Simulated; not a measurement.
# CaPb: convergence with basis error

CaPb:

```
CELL_PARAMETERS angstrom
3.56664 0.00000 0.00000
0.00000 3.56664 0.00000
0.00000 0.00000 4.62751
ATOMIC_POSITIONS crystal
Pb 0.50945 0.48614 0.48672
Ca 0.02668 0.00493 0.00851
```

The cell comes from a database or a generator and needn't be the stable form of this composition.

The cell isn't the ideal one: atoms moved at random, drawn with an rms of 0.1 Å.

```yaml
Program: an electronic-structure code
Task: convergence study
Functional: PBE
Potentials_or_basis: all-electron LAPW, scalar-relativistic
Cutoff: 95 eV (chosen from the basis error)
Basis_error_allowed: 0.03 eV/atom
k_mesh: 5 × 5 × 4
Occupations: fermi-dirac, width 0.05 eV
Spin: no spin polarisation
```

These are the settings of the first run; the series varies basis error, with any setting tied to it.

Hardware: 1 thread of Arm Neoverse V1 (shared host).

Task: The values tried are 0.03 eV/atom, 0.01 eV/atom, 0.003 eV/atom, 0.001 eV/atom, 0.0003 eV/atom, 0.0001 eV/atom, loosest first. From which on does the energy stay within 1 meV/atom of the tightest run that finished?

Result: From 0.003 eV/atom on.

```
   basis error  energy less the tightest run, at zero smearing (meV/atom)  pressure (GPa)  SCF cycles  CPU time (s)  peak memory (GiB)
  0.03 eV/atom                                                       7.42            1.29          10           9.7               0.23
  0.01 eV/atom                                                       2.58            1.24          10            14               0.26
 0.003 eV/atom                                                       0.72            1.23          10            18               0.28
 0.001 eV/atom                                                       0.23            1.23          10            21                0.3
0.0003 eV/atom                                                       0.05            1.22          10            27               0.33
0.0001 eV/atom                                                       0.00            1.22          11            42               0.38
```

Against the tightest run, the pressure stays within 0.1 GPa from 0.03 eV/atom on. The tightest run that finished is the yardstick and may itself not be fully converged.

Caveat, for the tightest run too: the k mesh is thin for a metal, which can move the energy by tens of meV per atom. Spin-orbit coupling is left out, which matters for the levels of Pb.

The runs don't all hold the same shells in valence.
